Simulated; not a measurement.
# C2H5F3Si: one molecule under many settings

Aim: run C2H5F3Si under a spread of inputs, and see what each costs and gives.

Computed with an electronic-structure code, Gaussian basis. Level: the settings change from run to run.

## Step 1: The molecule

An earlier PBE0-D4 in a triple-zeta def2 set relaxation fixed the geometry.

11 atoms, charge 0, spin multiplicity 1.

Atoms are counted from 1 here; the program's logs count them from 0.

Bond lengths: C1–Si2 1.859 Å, C1–H7 1.092 Å, C1–H8 1.092 Å, C1–H9 1.092 Å, Si2–C3 1.934 Å, Si2–H10 1.483 Å, Si2–H11 1.483 Å, C3–F4 1.349 Å, C3–F5 1.345 Å, C3–F6 1.349 Å. Angles: Si2–C1–H7 110.6°, Si2–C1–H8 110.6°, Si2–C1–H9 110.6°, H7–C1–H8 108.3°, H7–C1–H9 108.3°, H8–C1–H9 108.4°, C1–Si2–C3 108.3°, C1–Si2–H10 112.9°, C1–Si2–H11 112.9°, C3–Si2–H10 106.0°, C3–Si2–H11 106.0°, H10–Si2–H11 110.3°, Si2–C3–F4 111.8°, Si2–C3–F5 112.8°, Si2–C3–F6 111.8°, F4–C3–F5 106.8°, F4–C3–F6 106.5°, F5–C3–F6 106.7°.

## Step 2: r2SCANh/x2c-TZVPPall

Options: atoms shaken by 0.15 Å, D4 dispersion.

The input, in.yaml:

```yaml
crystal:
  periodic: [false, false, false]
  atoms:
    - {symbol: C, position_ang: [-0.447479, -1.049126, 1.069753]}
    - {symbol: Si, position_ang: [0.929291, -0.371063, -0.151087]}
    - {symbol: C, position_ang: [-0.202157, 1.305895, -0.802634]}
    - {symbol: F, position_ang: [-1.451325, 1.218763, -1.284931]}
    - {symbol: F, position_ang: [0.354066, 1.989248, -1.776673]}
    - {symbol: F, position_ang: [-0.234200, 2.283663, 0.439434]}
    - {symbol: H, position_ang: [-0.140123, -2.137608, 1.427123]}
    - {symbol: H, position_ang: [-1.313209, -1.506024, 0.663702]}
    - {symbol: H, position_ang: [-0.430119, -0.627034, 2.231950]}
    - {symbol: H, position_ang: [2.177635, 0.073515, 0.247057]}
    - {symbol: H, position_ang: [0.752447, -1.242273, -1.549914]}
basis:
  gaussian: {orbitals: x2c-TZVPPall}
hamiltonian: {xc: {name: r2SCANh}, dispersion: d4}
output: {forces: true}
```

On the command line:

```console
dft run in.yaml --threads 4 --pin off --events-out ev --progress --plain --max-ram 10444MiB
```

Log:

```text
Functional definition: r2SCANh
  name "r2SCANh"
  cite "Bursch, Neugebauer, Ehlert & Grimme, J. Chem. Phys. 156, 134105 (2022) doi:10.1063/5.0086040"
  cite "Furness, Kaplan, Ning, Perdew & Sun, J. Phys. Chem. Lett. 11, 8208 (2020) doi:10.1021/acs.jpclett.0c02405"
  cite "Furness, Kaplan, Ning, Perdew & Sun, J. Phys. Chem. Lett. 11, 9248 (2020) doi:10.1021/acs.jpclett.0c03077"
  parent r2scan
  parameter a = 0.1
  parameter k0 = 0.174
  parameter k1 = 0.065
  parameter a1 = 4.9479
  exchange = (1 - a)*r2scan_x(k0 = k0, k1 = k1, a1 = a1) + a*exact_x
  correlation = r2scan_c
1425 factors; their error is unknown
mean field evaluation 1: about -18197.8777 eV, gradient 6.1e1 eV
mean field evaluation 2: about -18188.6045 eV, gradient 8.9e1 eV
mean field evaluation 4: about -18204.8340 eV, gradient 6.3e0 eV
mean field evaluation 8: about -18204.9081 eV, gradient 1.8e-1 eV
mean field evaluation 16: about -18204.9044 eV, gradient 8.5e-3 eV
mean field -18204.90439789 eV, -669.0178968952 hartree, gradient 2.1e-5 eV, S^2 0.000000; 0 other end points of the search recorded, 0 dependent functions left out
the calculation of the forces begins
reference -18204.90440791 eV, -669.0178972632 hartree; 29, 29 occupied and 238, 238 virtual orbitals, 1425 factors
Total energy: -18204.96033514 eV, -669.0199525509 hartree
Relativity: scalar
Atom 0 at    -0.447479    -1.049126     1.069753 Å, force     3.712025    -2.025109     4.082872 eV/Å
Atom 1 at     0.929291    -0.371063    -0.151087 Å, force    -6.350589    -0.543008    -2.359813 eV/Å
Atom 2 at    -0.202157     1.305895    -0.802634 Å, force     0.430636     1.181383     1.643128 eV/Å
Atom 3 at    -1.451325     1.218763    -1.284931 Å, force    -0.057949    -0.921370     1.670572 eV/Å
Atom 4 at     0.354066     1.989248    -1.776673 Å, force     1.592866     0.683517    -0.023768 eV/Å
Atom 5 at    -0.234200     2.283663     0.439434 Å, force    -0.136234    -2.195976    -2.775587 eV/Å
Atom 6 at    -0.140123    -2.137608     1.427123 Å, force     0.586075     1.625789    -0.666164 eV/Å
Atom 7 at    -1.313209    -1.506024     0.663702 Å, force    -1.546344     1.119970    -0.656766 eV/Å
Atom 8 at    -0.430119    -0.627034     2.231950 Å, force    -0.746359    -0.417200    -3.478348 eV/Å
Atom 9 at     2.177635     0.073515     0.247057 Å, force     1.760770     0.481997     0.654124 eV/Å
Atom 10 at     0.752447    -1.242273    -1.549914 Å, force     0.755103     1.010009     1.909749 eV/Å
Dipole moment:     0.377314    -0.775554     0.184023 e Å
```

It took 8 s on 4 threads of Arm Neoverse V1, shared host; peak memory 0.81 GiB.

Largest force 6.797 eV/Å, dipole 4.24 D.

## Step 3: PBEsol/6-31G

Options: D3(BJ) dispersion.

The input, in.yaml:

```yaml
crystal:
  periodic: [false, false, false]
  atoms:
    - {symbol: C, position_ang: [-0.349503, -1.159823, 1.051027]}
    - {symbol: Si, position_ang: [0.666749, -0.359064, -0.284474]}
    - {symbol: C, position_ang: [-0.163032, 1.324630, -0.749836]}
    - {symbol: F, position_ang: [-1.424984, 1.155787, -1.194779]}
    - {symbol: F, position_ang: [0.502619, 1.984658, -1.713676]}
    - {symbol: F, position_ang: [-0.238628, 2.156051, 0.309468]}
    - {symbol: H, position_ang: [0.087455, -2.116593, 1.345262]}
    - {symbol: H, position_ang: [-1.368048, -1.341872, 0.702084]}
    - {symbol: H, position_ang: [-0.396661, -0.519374, 1.934167]}
    - {symbol: H, position_ang: [2.043117, -0.026976, 0.157419]}
    - {symbol: H, position_ang: [0.706214, -1.154325, -1.535861]}
basis:
  gaussian: {orbitals: 6-31G}
hamiltonian: {xc: {name: PBEsol}, dispersion: d3bj}
```

Same command.

Log:

```text
Functional definition: PBEsol
  name "PBEsol"
  cite "Perdew et al., Phys. Rev. Lett. 100, 136406 (2008) doi:10.1103/PhysRevLett.100.136406"
  cite "Perdew, Burke & Ernzerhof, Phys. Rev. Lett. 77, 3865 (1996) doi:10.1103/PhysRevLett.77.3865"
  parent pbesol
  exchange = pbesol_x
  correlation = pbesol_c
779 factors; integrals over basis functions are off by at most 2.0e-4 eV
mean field evaluation 1: about -18111.3859 eV, gradient 5.5e1 eV
mean field evaluation 2: about -18102.4442 eV, gradient 8.0e1 eV
mean field evaluation 4: about -18117.7296 eV, gradient 4.8e0 eV
mean field evaluation 8: about -18117.7540 eV, gradient 3.3e-1 eV
mean field evaluation 16: about -18117.7543 eV, gradient 8.0e-5 eV
mean field -18117.75426724 eV, -665.8151886661 hartree, gradient 8.0e-5 eV, S^2 0.000000; 0 other end points of the search recorded, 0 dependent functions left out
reference -18117.75429354 eV, -665.8151896328 hartree; 29, 29 occupied and 39, 39 virtual orbitals, 779 factors
Total energy: -18117.83406552 eV, -665.8181211988 hartree
```

It took 0.65 s on 4 threads of Arm Neoverse V1, shared host.

## Step 4: wB97/6-31G*

Options: multiplicity 3, density fitting with def2-universal-jkfit.

in.yaml, as its differences from that of step 3:

```diff
@@ -15,3 +15,4 @@
 basis:
-  gaussian: {orbitals: 6-31G}
-hamiltonian: {xc: {name: PBEsol}, dispersion: d3bj}
+  gaussian: {orbitals: "6-31G*", fitting: {mean_field: def2-universal-jkfit}}
+magnetization: {spin_polarized: true, initial_magnetization: 2}
+hamiltonian: {xc: {name: wB97}}
```

The command is unchanged.

Log:

```text
Functional definition: wB97
  name "wB97"
  cite "Chai & Head-Gordon, J. Chem. Phys. 128, 084106 (2008) doi:10.1063/1.2834918"
  cite "Becke, J. Chem. Phys. 107, 8554 (1997) doi:10.1063/1.475007"
  parameter omega = 0.4/bohr
  parameter cx1 = 1.13116
  parameter cx2 = -2.74915
  parameter cx3 = 12.0900
  parameter cx4 = -5.71642
  parameter css1 = -2.55352
  parameter css2 = 11.8926
  parameter css3 = -26.9452
  parameter css4 = 17.0927
  parameter cos1 = 3.99051
  parameter cos2 = -17.0066
  parameter cos3 = 1.07292
  parameter cos4 = 8.88211
  # The coefficients of nought are those of the uniform gas.
  exchange = spin_sum(e_x_unif_sr(omega)*poly(b97_u_x, 1, cx1, cx2, cx3, cx4)) + exact_x_lr(omega)
  correlation = spin_sum(e_c_pw_same_spin*poly(b97_u_same, 1, css1, css2, css3, css4))
      + integral(e_c_pw_opposite_spin*poly(b97_u_opposite, 1, cos1, cos2, cos3, cos4))
599 factors; integrals over basis functions are off by at most 7.1e-2 eV
599 factors; integrals over basis functions are off by at most 6.6e-7 eV
mean field evaluation 1: about -18167.2615 eV, gradient 3.5e1 eV
mean field evaluation 2: about -18167.6821 eV, gradient 3.7e1 eV
mean field evaluation 4: about -18172.8236 eV, gradient 1.8e0 eV
mean field evaluation 8: about -18172.9108 eV, gradient 3.0e-1 eV
mean field evaluation 16: about -18172.9739 eV, gradient 2.7e-2 eV
mean field evaluation 32: about -18172.9543 eV, gradient 1.6e0 eV
mean field -18172.97399900 eV, -667.8444763789 hartree, gradient 1.2e-5 eV, S^2 2.006501; 6 other end points of the search recorded, 0 dependent functions left out
reference -18172.97399591 eV, -667.8444762656 hartree; 30, 28 occupied and 74, 76 virtual orbitals, 599 factors
Total energy: -18172.97399591 eV, -667.8444762656 hartree
```

Wall time 11 s (4 threads of Arm Neoverse V1, shared host).

⟨S²⟩ 2.007.

## Step 5: r2SCANh/def2-TZVPP

Options: charge -1, multiplicity 2, coordinates scaled by 1.25, density fitting with cc-pVTZ-jkfit, D4 dispersion, the search for lower states set to light.

The input, in.yaml:

```yaml
crystal:
  periodic: [false, false, false]
  atoms:
    - {symbol: C, position_ang: [-0.436879, -1.449778, 1.313784]}
    - {symbol: Si, position_ang: [0.833437, -0.448831, -0.355592]}
    - {symbol: C, position_ang: [-0.203790, 1.655787, -0.937295]}
    - {symbol: F, position_ang: [-1.781230, 1.444734, -1.493474]}
    - {symbol: F, position_ang: [0.628273, 2.480822, -2.142095]}
    - {symbol: F, position_ang: [-0.298285, 2.695064, 0.386835]}
    - {symbol: H, position_ang: [0.109318, -2.645741, 1.681577]}
    - {symbol: H, position_ang: [-1.710060, -1.677340, 0.877605]}
    - {symbol: H, position_ang: [-0.495827, -0.649217, 2.417709]}
    - {symbol: H, position_ang: [2.553896, -0.033720, 0.196773]}
    - {symbol: H, position_ang: [0.882768, -1.442906, -1.919826]}
basis:
  gaussian: {orbitals: def2-TZVPP, fitting: {mean_field: cc-pVTZ-jkfit}}
total_charge: -1
magnetization: {spin_polarized: true, initial_magnetization: 1}
hamiltonian: {xc: {name: r2SCANh}, dispersion: d4}
scf: {lower_state_search: light}
```

Launched as before.

Log:

```text
Functional definition: r2SCANh
  name "r2SCANh"
  cite "Bursch, Neugebauer, Ehlert & Grimme, J. Chem. Phys. 156, 134105 (2022) doi:10.1063/5.0086040"
  cite "Furness, Kaplan, Ning, Perdew & Sun, J. Phys. Chem. Lett. 11, 8208 (2020) doi:10.1021/acs.jpclett.0c02405"
  cite "Furness, Kaplan, Ning, Perdew & Sun, J. Phys. Chem. Lett. 11, 9248 (2020) doi:10.1021/acs.jpclett.0c03077"
  parent r2scan
  parameter a = 0.1
  parameter k0 = 0.174
  parameter k1 = 0.065
  parameter a1 = 4.9479
  exchange = (1 - a)*r2scan_x(k0 = k0, k1 = k1, a1 = a1) + a*exact_x
  correlation = r2scan_c
666 factors; integrals over basis functions are off by at most 9.9e-1 eV
mean field evaluation 1: about -18169.1119 eV, gradient 3.0e1 eV
mean field evaluation 2: about -18139.3849 eV, gradient 7.9e1 eV
mean field evaluation 4: about -18174.2773 eV, gradient 7.6e0 eV
mean field evaluation 8: about -18174.5898 eV, gradient 1.6e-1 eV
mean field evaluation 16: about -18174.5922 eV, gradient 1.4e-3 eV
mean field -18174.59218101 eV, -667.9039434712 hartree, gradient 6.0e-5 eV, S^2 0.759433; 0 other end points of the search recorded, 0 dependent functions left out
reference -18174.59219422 eV, -667.9039439564 hartree; 30, 29 occupied and 237, 238 virtual orbitals, 666 factors
Total energy: -18174.66333315 eV, -667.9065582638 hartree
```

It took 10 s on 4 threads of Arm Neoverse V1, shared host; peak memory 0.62 GiB.

⟨S²⟩ 0.759.

## Step 6: revPBE/def2-mTZVPP

Set apart from the defaults: charge +1, multiplicity 2, the search for lower states set to off.

The input, in.yaml:

```yaml
crystal:
  periodic: [false, false, false]
  atoms:
    - {symbol: C, position_ang: [-0.349503, -1.159823, 1.051027]}
    - {symbol: Si, position_ang: [0.666749, -0.359064, -0.284474]}
    - {symbol: C, position_ang: [-0.163032, 1.324630, -0.749836]}
    - {symbol: F, position_ang: [-1.424984, 1.155787, -1.194779]}
    - {symbol: F, position_ang: [0.502619, 1.984658, -1.713676]}
    - {symbol: F, position_ang: [-0.238628, 2.156051, 0.309468]}
    - {symbol: H, position_ang: [0.087455, -2.116593, 1.345262]}
    - {symbol: H, position_ang: [-1.368048, -1.341872, 0.702084]}
    - {symbol: H, position_ang: [-0.396661, -0.519374, 1.934167]}
    - {symbol: H, position_ang: [2.043117, -0.026976, 0.157419]}
    - {symbol: H, position_ang: [0.706214, -1.154325, -1.535861]}
basis:
  gaussian: {orbitals: def2-mTZVPP}
total_charge: 1
magnetization: {spin_polarized: true, initial_magnetization: 1}
hamiltonian: {xc: {name: revPBE}}
scf: {lower_state_search: off}
```

Same command.

Log:

```text
Functional definition: revPBE
  name "revPBE"
  cite "Zhang & Yang, Phys. Rev. Lett. 80, 890 (1998) doi:10.1103/PhysRevLett.80.890"
  cite "Perdew, Burke & Ernzerhof, Phys. Rev. Lett. 77, 3865 (1996) doi:10.1103/PhysRevLett.77.3865"
  parameter kappa = 1.245
  parameter beta = 0.06672455060314922
  exchange = pbe_x(kappa = kappa, mu = beta*pi^2/3)
  correlation = pbe_c(beta = beta)
these checks for a lower state are left out or cut short: stability, starts, cluster_reference, orbital_swaps, neighbouring_geometries, increment
1358 factors; their error is unknown
mean field evaluation 1: about -18154.8393 eV, gradient 6.7e1 eV
mean field evaluation 2: about -18051.2512 eV, gradient 1.6e2 eV
mean field evaluation 4: about -18170.2797 eV, gradient 2.0e1 eV
mean field evaluation 8: about -18172.3253 eV, gradient 3.9e0 eV
mean field evaluation 16: about -18172.4144 eV, gradient 1.2e-1 eV
mean field -18172.38967484 eV, -667.8230028622 hartree, gradient 2.3e-6 eV, S^2 0.751690; 0 other end points of the search recorded, 0 dependent functions left out
reference -18172.38971778 eV, -667.8230044401 hartree; 29, 28 occupied and 133, 134 virtual orbitals, 1358 factors
Total energy: -18172.38971778 eV, -667.8230044401 hartree
Checks for a lower state left out: stability, starts, cluster_reference, orbital_swaps, neighbouring_geometries, increment
```

Wall time 2.7 s (4 threads of Arm Neoverse V1, shared host).

⟨S²⟩ 0.752.

[end of part 1 of 2]
